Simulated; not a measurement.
## ZrNbN2: the effect of functional

The system is ZrNbN2.

```
Nb Zr N
1.0
     1.61160    0.93046    5.17270
    -1.61160    0.93046    5.17270
     0.00000   -1.86092    5.17270
Nb Zr N
1 1 2
Cartesian
  0.0000 0.0000 0.0000
  0.0000 0.0000 7.7591
  0.0000 0.0000 3.8917
  0.0000 0.0000 11.6264
```

The cell comes from a database or a generator and needn't be the stable form of this composition.

Alike in all runs:

| Property | Result |
| --- | --- |
| Program | unnamed code |
| Potentials or basis | built-in PAW |
| k mesh | 6 × 6 × 6 |
| Occupations | fermi-dirac, width 0.05 eV |
| Spin | no spin polarisation |

```csv
functional,cutoff,pressure (GPa),largest force (eV/Å)
LDA,420 eV (not typed: the program's choice for these potentials),-17.3,0.10
PBEsol,420 eV (not typed: the program's choice for these potentials),-12.3,0.09
r2SCAN,500 eV (not typed: the program's choice for these potentials),-6.4,0.05
HSE06,420 eV (not typed: the program's choice for these potentials),?,?
PBE0,420 eV (not typed: the program's choice for these potentials),-11.6,0.15
r2SCAN0,500 eV (not typed: the program's choice for these potentials),-11.9,0.22
```

Q: What does the run with functional HSE06 give?

A: Pressure -11.7 GPa; largest force 0.13 eV/Å.

Caveats: all runs use coarse meshes; the PAW data sets come from PBE, with cores solved anew for the run's functional, which leaves a small shift of forces and pressure; the thresholds are loose for stress (some runs).

Wall time of the runs with 4 atoms in the input: PBEsol band structure, 4.5 s; LDA band structure, 6.2 s; r2SCAN band structure, 9.7 s; PBE0 single point, 79 s; r2SCAN0 single point, 2.3 min; HSE06 band structure, 11 min. They ran on 2 threads of Intel Xeon Platinum 8259CL (Skylake/Cascade Lake). Each time covers all that its run computed. The hosts were shared, and the program was a development build.
